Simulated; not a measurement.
Crystal: MnCo.

```
Co Mn
1.0
     2.85360    0.00000    0.00000
     0.00000    2.85360    0.00000
     0.00000    0.00000    2.85360
Co Mn
1 1
Direct
  0.50000 0.50000 0.50000
  0.00000 0.00000 0.00000
```

The cell comes from a database or a generator and needn't be the stable form of this composition.

Alike in all runs: program unnamed; functional PBEsol; potentials or basis built-in PAW; cutoff 420 eV (not typed: the program's choice for these potentials); k mesh 9 × 9 × 9; occupations fermi-dirac, width 0.05 eV.

The same cell was started in several ways:

```tsv
start	free energy over the lowest (meV/atom)	net moment (μB)	site or absolute moments (μB)	gap
collinear spin, ferromagnetic start of up to 4 μB	0.0	4.02	Co +1.25; Mn +2.73	none (metal or under the smearing width)
collinear spin, ferrimagnetic start of up to 2 μB	0.0	4.02	Co +1.25; Mn +2.73	none (metal or under the smearing width)
collinear spin, antiferromagnetic start of up to 4 μB	0.0	-4.02	Co -1.25; Mn -2.73	none (metal or under the smearing width)
collinear spin, ferromagnetic start of up to 5.5 μB	0.0	4.02	Co +1.25; Mn +2.73	none (metal or under the smearing width)
collinear spin, random start of up to 1.91 μB	0.0	-4.02	Co -1.25; Mn -2.73	none (metal or under the smearing width)
no spin polarisation	421.6	-	-	none (metal or under the smearing width)
```

Allowing spin polarisation gains 422 meV/atom. A still lower state may exist.

Caveats: the starting moments weren't kept (some runs).

Cost: 6 timed runs behind this (PBEsol single point; inputs of 2 atoms) took 1 to 3.3 s of wall time each (median 3.1 s), on 2 threads of AMD EPYC 7R43 (Zen 3). Launch command: `dft run input.yaml --threads 2 --pin off --max-ram 5632MiB --backend cpu --events-out ev --progress --plain --runs-dir out`. The hosts were shared, so the times are rough. The program was a development build.
